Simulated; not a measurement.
# BFH6Si2: one molecule under many settings, part 2 of 2

Gaussian basis; the settings change from run to run. Earlier steps stand in the parts before.

## Step 7: r2SCANh/def2-TZVP

Options: unrestricted orbitals, atoms shaken by 0.15 Å, D4 dispersion.

Contents of in.yaml:

```yaml
crystal:
  periodic: [false, false, false]
  atoms:
    - {symbol: F, position_ang: [-0.719979, -1.513456, -1.404885]}
    - {symbol: B, position_ang: [-0.651966, -0.329854, -0.608117]}
    - {symbol: Si, position_ang: [0.027238, 1.446343, -1.217813]}
    - {symbol: Si, position_ang: [0.338466, -1.093358, 1.270632]}
    - {symbol: H, position_ang: [-0.657505, 1.823309, -2.421087]}
    - {symbol: H, position_ang: [-0.781684, 2.566398, 0.123724]}
    - {symbol: H, position_ang: [1.592679, 1.828646, -1.190753]}
    - {symbol: H, position_ang: [0.148466, -2.712544, 1.331998]}
    - {symbol: H, position_ang: [-0.708030, -0.694744, 2.330003]}
    - {symbol: H, position_ang: [1.885131, -1.161566, 1.489031]}
basis:
  gaussian: {orbitals: def2-TZVP}
magnetization: {spin_polarized: true, initial_magnetization: 0}
hamiltonian: {xc: {name: r2SCANh}, dispersion: d4}
output: {forces: true}
```

Run with:

```console
$ dft run in.yaml --threads 2 --pin off --events-out ev --progress --plain --max-ram 4352MiB
```

The log of the run, cut to the lines that bear on the results:

```text
Functional definition: r2SCANh
  name "r2SCANh"
  cite "Bursch, Neugebauer, Ehlert & Grimme, J. Chem. Phys. 156, 134105 (2022) doi:10.1063/5.0086040"
  cite "Furness, Kaplan, Ning, Perdew & Sun, J. Phys. Chem. Lett. 11, 8208 (2020) doi:10.1021/acs.jpclett.0c02405"
  cite "Furness, Kaplan, Ning, Perdew & Sun, J. Phys. Chem. Lett. 11, 9248 (2020) doi:10.1021/acs.jpclett.0c03077"
  parent r2scan
[...]
1093 factors; their error is unknown
[...]
mean field -19241.96920476 eV, -707.1293255999 hartree, gradient 1.9e-5 eV, S^2 0.000000; 1 other end points of the search recorded, 0 dependent functions left out
[...]
reference -19241.96922172 eV, -707.1293262230 hartree; 24, 24 occupied and 148, 148 virtual orbitals, 1093 factors
Total energy: -19242.02956072 eV, -707.1315436403 hartree
Atom 0 at    -0.719979    -1.513456    -1.404885 Å, force    -0.898904     2.987671     1.217396 eV/Å
Atom 1 at    -0.651966    -0.329854    -0.608117 Å, force     3.823107    -4.128478    -0.126649 eV/Å
Atom 2 at     0.027238     1.446343    -1.217813 Å, force    -0.905644     2.578847     2.520582 eV/Å
Atom 3 at     0.338466    -1.093358     1.270632 Å, force    -1.715198    -2.186935    -0.100679 eV/Å
Atom 4 at    -0.657505     1.823309    -2.421087 Å, force    -0.057661     0.558396    -0.977850 eV/Å
Atom 5 at    -0.781684     2.566398     0.123724 Å, force     1.406958    -1.748544    -2.133996 eV/Å
Atom 6 at     1.592679     1.828646    -1.190753 Å, force    -1.739664    -0.844864     0.028652 eV/Å
Atom 7 at     0.148466    -2.712544     1.331998 Å, force     0.007626     1.735671    -0.360162 eV/Å
Atom 8 at    -0.708030    -0.694744     2.330003 Å, force     1.229032     0.118884     0.003239 eV/Å
Atom 9 at     1.885131    -1.161566     1.489031 Å, force    -1.149652     0.929352    -0.070534 eV/Å
Dipole moment:     0.090925     0.261509    -0.159027 e Å
```

Wall time 15 s (2 threads of Arm Neoverse V2, shared host); peak memory 0.53 GiB.

Largest force 5.628 eV/Å, dipole 1.53 D, ⟨S²⟩ 0.000.

## Step 8: BLYP/STO-3G

This run has multiplicity 3, density fitting with def2-universal-jkfit, a point charge of 1.00 e beside it.

Contents of in.yaml:

```yaml
crystal:
  periodic: [false, false, false]
  atoms:
    - {symbol: F, position_ang: [-1.008398, -1.281518, -1.409876]}
    - {symbol: B, position_ang: [-0.383058, -0.497049, -0.543262]}
    - {symbol: Si, position_ang: [-0.025016, 1.451002, -1.050750]}
    - {symbol: Si, position_ang: [0.191800, -1.273386, 1.258818]}
    - {symbol: H, position_ang: [-0.533322, 1.821437, -2.399161]}
    - {symbol: H, position_ang: [-0.658212, 2.335198, -0.031810]}
    - {symbol: H, position_ang: [1.444439, 1.694759, -1.000745]}
    - {symbol: H, position_ang: [-0.142528, -2.713779, 1.424045]}
    - {symbol: H, position_ang: [-0.466108, -0.493545, 2.345227]}
    - {symbol: H, position_ang: [1.663503, -1.094417, 1.410415]}
basis:
  gaussian: {orbitals: STO-3G, fitting: {mean_field: def2-universal-jkfit}, point_charges: [{charge: 1.00, position_ang: [6.537, 0.091, 0.362]}]}
magnetization: {spin_polarized: true, initial_magnetization: 2}
hamiltonian: {xc: {name: BLYP}}
output: {forces: true}
```

Launched as before.

The log of the run, cut to the lines that bear on the results:

```text
Functional definition: BLYP
  name "BLYP"
  cite "Becke, Phys. Rev. A 38, 3098 (1988) doi:10.1103/PhysRevA.38.3098"
  cite "Lee, Yang & Parr, Phys. Rev. B 37, 785 (1988) doi:10.1103/PhysRevB.37.785"
[...]
516 factors; integrals over basis functions are off by at most 7.5e-3 eV
[...]
mean field -19009.28851768 eV, -698.5784680662 hartree, gradient 3.1e-5 eV, S^2 2.001283; 0 other end points of the search recorded, 0 dependent functions left out
[...]
reference -19009.28877046 eV, -698.5784773555 hartree; 25, 23 occupied and 9, 11 virtual orbitals, 516 factors
Total energy: -19009.28877046 eV, -698.5784773555 hartree
Atom 0 at    -1.008398    -1.281518    -1.409876 Å, force    -1.261337    -1.554865    -1.724132 eV/Å
Atom 1 at    -0.383058    -0.497049    -0.543262 Å, force     1.365346     1.530772     1.726658 eV/Å
Atom 2 at    -0.025016     1.451002    -1.050750 Å, force     0.000130    -0.373279     0.704227 eV/Å
Atom 3 at     0.191800    -1.273386     1.258818 Å, force    -0.151761     0.789814    -0.308748 eV/Å
Atom 4 at    -0.533322     1.821437    -2.399161 Å, force     0.210074    -0.369758     0.578035 eV/Å
Atom 5 at    -0.658212     2.335198    -0.031810 Å, force     0.368751    -0.209809    -0.473904 eV/Å
Atom 6 at     1.444439     1.694759    -1.000745 Å, force    -0.540748     0.074292    -0.056739 eV/Å
Atom 7 at    -0.142528    -2.713779     1.424045 Å, force     0.130183     0.648087    -0.265821 eV/Å
Atom 8 at    -0.466108    -0.493545     2.345227 Å, force     0.412592    -0.397613    -0.292950 eV/Å
Atom 9 at     1.663503    -1.094417     1.410415 Å, force    -0.510002    -0.139418     0.111111 eV/Å
Dipole moment:    -0.142724    -0.066074    -0.089055 e Å
```

It took 1.1 s on 2 threads of Arm Neoverse V2, shared host.

Largest force 2.681 eV/Å, dipole 0.87 D, ⟨S²⟩ 2.001.

## Step 9: SPW92/def2-mTZVPP

Options: multiplicity 3, finite nuclei.

in.yaml: that of step 8 with these lines changed.

```diff
@@ -14,5 +14,5 @@
 basis:
-  gaussian: {orbitals: STO-3G, fitting: {mean_field: def2-universal-jkfit}, point_charges: [{charge: 1.00, position_ang: [6.537, 0.091, 0.362]}]}
+  gaussian: {orbitals: def2-mTZVPP, nuclear_model: gaussian}
 magnetization: {spin_polarized: true, initial_magnetization: 2}
-hamiltonian: {xc: {name: BLYP}}
+hamiltonian: {xc: {name: SPW92}}
 output: {forces: true}
```

Same command.

The log of the run, cut to the lines that bear on the results:

```text
Functional definition: SPW92
  name "SPW92"
  cite "Dirac, Proc. Camb. Phil. Soc. 26, 376 (1930) doi:10.1017/S0305004100016108"
  cite "Slater, Phys. Rev. 81, 385 (1951) doi:10.1103/PhysRev.81.385"
  cite "Perdew & Wang, Phys. Rev. B 45, 13244 (1992) doi:10.1103/PhysRevB.45.13244"
[...]
1162 factors; their error is unknown
[...]
mean field -19155.45307077 eV, -703.9499163185 hartree, gradient 1.6e-5 eV, S^2 2.002707; 0 other end points of the search recorded, 0 dependent functions left out
[...]
reference -19155.45311750 eV, -703.9499180356 hartree; 25, 23 occupied and 102, 104 virtual orbitals, 1162 factors
Total energy: -19155.45311750 eV, -703.9499180356 hartree
Atom 0 at    -1.008398    -1.281518    -1.409876 Å, force    -0.262783    -0.328200    -0.362475 eV/Å
Atom 1 at    -0.383058    -0.497049    -0.543262 Å, force    -0.153857    -0.200173    -0.221697 eV/Å
Atom 2 at    -0.025016     1.451002    -1.050750 Å, force     0.303825    -0.122669     0.739228 eV/Å
Atom 3 at     0.191800    -1.273386     1.258818 Å, force     0.215919     0.778916    -0.013728 eV/Å
Atom 4 at    -0.533322     1.821437    -2.399161 Å, force    -0.164838    -0.308545    -0.153415 eV/Å
Atom 5 at    -0.658212     2.335198    -0.031810 Å, force    -0.064060     0.151246     0.103226 eV/Å
Atom 6 at     1.444439     1.694759    -1.000745 Å, force     0.177663     0.081614    -0.010024 eV/Å
Atom 7 at    -0.142528    -2.713779     1.424045 Å, force    -0.173655    -0.118747    -0.318753 eV/Å
Atom 8 at    -0.466108    -0.493545     2.345227 Å, force    -0.060518     0.065091     0.176183 eV/Å
Atom 9 at     1.663503    -1.094417     1.410415 Å, force     0.182304     0.001467     0.061455 eV/Å
Dipole moment:     0.089402     0.112272     0.124022 e Å
```

It took 1.9 s on 2 threads of Arm Neoverse V2, shared host.

Largest force 0.809 eV/Å, dipole 0.91 D, ⟨S²⟩ 2.003.

## Step 10: wB97/def2-SVPD

Options: relativity set to none, high accuracy, the search for lower states set to off.

in.yaml: that of step 9 with these lines changed.

```diff
@@ -14,5 +14,6 @@
 basis:
-  gaussian: {orbitals: def2-mTZVPP, nuclear_model: gaussian}
-magnetization: {spin_polarized: true, initial_magnetization: 2}
-hamiltonian: {xc: {name: SPW92}}
+  gaussian: {orbitals: def2-SVPD}
+hamiltonian: {xc: {name: wB97}, pseudopotentials: {relativity: none}}
+accuracy: high
+scf: {lower_state_search: off}
 output: {forces: true}
```

The command is unchanged.

The log of the run, cut to the lines that bear on the results:

```text
Functional definition: wB97
  name "wB97"
  cite "Chai & Head-Gordon, J. Chem. Phys. 128, 084106 (2008) doi:10.1063/1.2834918"
  cite "Becke, J. Chem. Phys. 107, 8554 (1997) doi:10.1063/1.475007"
[...]
  # The coefficients of nought are those of the uniform gas.
[...]
      + integral(e_c_pw_opposite_spin*poly(b97_u_opposite, 1, cos1, cos2, cos3, cos4))
[...]
2775 factors; integrals over basis functions are off by at most 3.3e-9 eV
902 factors; integrals over basis functions are off by at most 1.9e-9 eV
[...]
mean field -19238.01081905 eV, -706.9838576080 hartree, gradient 5.1e-8 eV, S^2 0.000000; 0 other end points of the search recorded, 0 dependent functions left out
[...]
reference -19238.01081757 eV, -706.9838575537 hartree; 24, 24 occupied and 115, 115 virtual orbitals, 2775 factors
Total energy: -19238.01081757 eV, -706.9838575537 hartree
[...]
Atom 1 at    -0.383058    -0.497049    -0.543262 Å, force     0.385521     0.482940     0.533451 eV/Å
Atom 2 at    -0.025016     1.451002    -1.050750 Å, force    -0.005055    -0.009524    -0.007154 eV/Å
Atom 3 at     0.191800    -1.273386     1.258818 Å, force    -0.006962    -0.005513    -0.009355 eV/Å
Atom 4 at    -0.533322     1.821437    -2.399161 Å, force    -0.039057     0.006945    -0.088639 eV/Å
Atom 5 at    -0.658212     2.335198    -0.031810 Å, force    -0.048655     0.065154     0.077375 eV/Å
Atom 6 at     1.444439     1.694759    -1.000745 Å, force     0.110037     0.016274     0.003694 eV/Å
Atom 7 at    -0.142528    -2.713779     1.424045 Å, force    -0.028549    -0.092651    -0.006066 eV/Å
Atom 8 at    -0.466108    -0.493545     2.345227 Å, force    -0.050363     0.059040     0.079997 eV/Å
Atom 9 at     1.663503    -1.094417     1.410415 Å, force     0.110769     0.013841     0.009427 eV/Å
Dipole moment:     0.033115     0.041153     0.045406 e Å
Checks for a lower state left out: stability, starts, cluster_reference, orbital_swaps, neighbouring_geometries, increment
```

Wall time 24 s (2 threads of Arm Neoverse V2, shared host); peak memory 0.57 GiB.

Largest force 0.907 eV/Å, dipole 0.33 D.

## Step 11: The runs in one table

```
               level  charge  multiplicity               geometry  functions  energy (eV)   time
    SPW92/def2-TZVPD       0             1                relaxed        217   -19158.706    2 s
  SPW92/x2c-TZVPPall       0             1                 shaken        230   -19191.120  2.8 s
        B97M-V/6-31G       0             1                relaxed         56   -19238.716  4.8 s
        r2SCAN/6-31G       0             1                relaxed         56   -19239.905  1.6 s
B2GP-PLYP/cc-pVTZ-DK       0             1                relaxed        212   -19272.112  7.5 s
   r2SCANh/def2-TZVP       0             1                 shaken        172   -19242.030   15 s
         BLYP/STO-3G       0             3  relaxed, point charge         34   -19009.289  1.1 s
   SPW92/def2-mTZVPP       0             3                relaxed        127   -19155.453  1.9 s
      wB97/def2-SVPD       0             1                relaxed        139   -19238.011   24 s
```

## Step 12: Summary of results

What follows sums up all 2 parts.

```
                                         quantity                 value
                                             runs                     9
                                         quickest    BLYP/STO-3G, 1.1 s
                                          slowest  wB97/def2-SVPD, 24 s
spread of total energies, same state and geometry              113.4 eV
                  dipole, same state and geometry        0.29 to 0.33 D
```

In words: Run time spans a factor of 22, from BLYP/STO-3G to wB97/def2-SVPD. The jobs differ in tasks and options as well as level. Total energies at one charge and spin differ by 113 eV between levels, so only differences within one level mean anything. Some of these runs are scalar-relativistic and others not, which shifts the totals of all-electron atoms past neon by eV; core potentials, where a basis has them, take the core out of the total altogether. At the PBE0-D4/def2-TZVP geometry and in the same state, runs without warnings or point charges leave forces up to 1.91 eV/Å (B97M-V/6-31G), against 13.3 eV/Å where the atoms were moved.
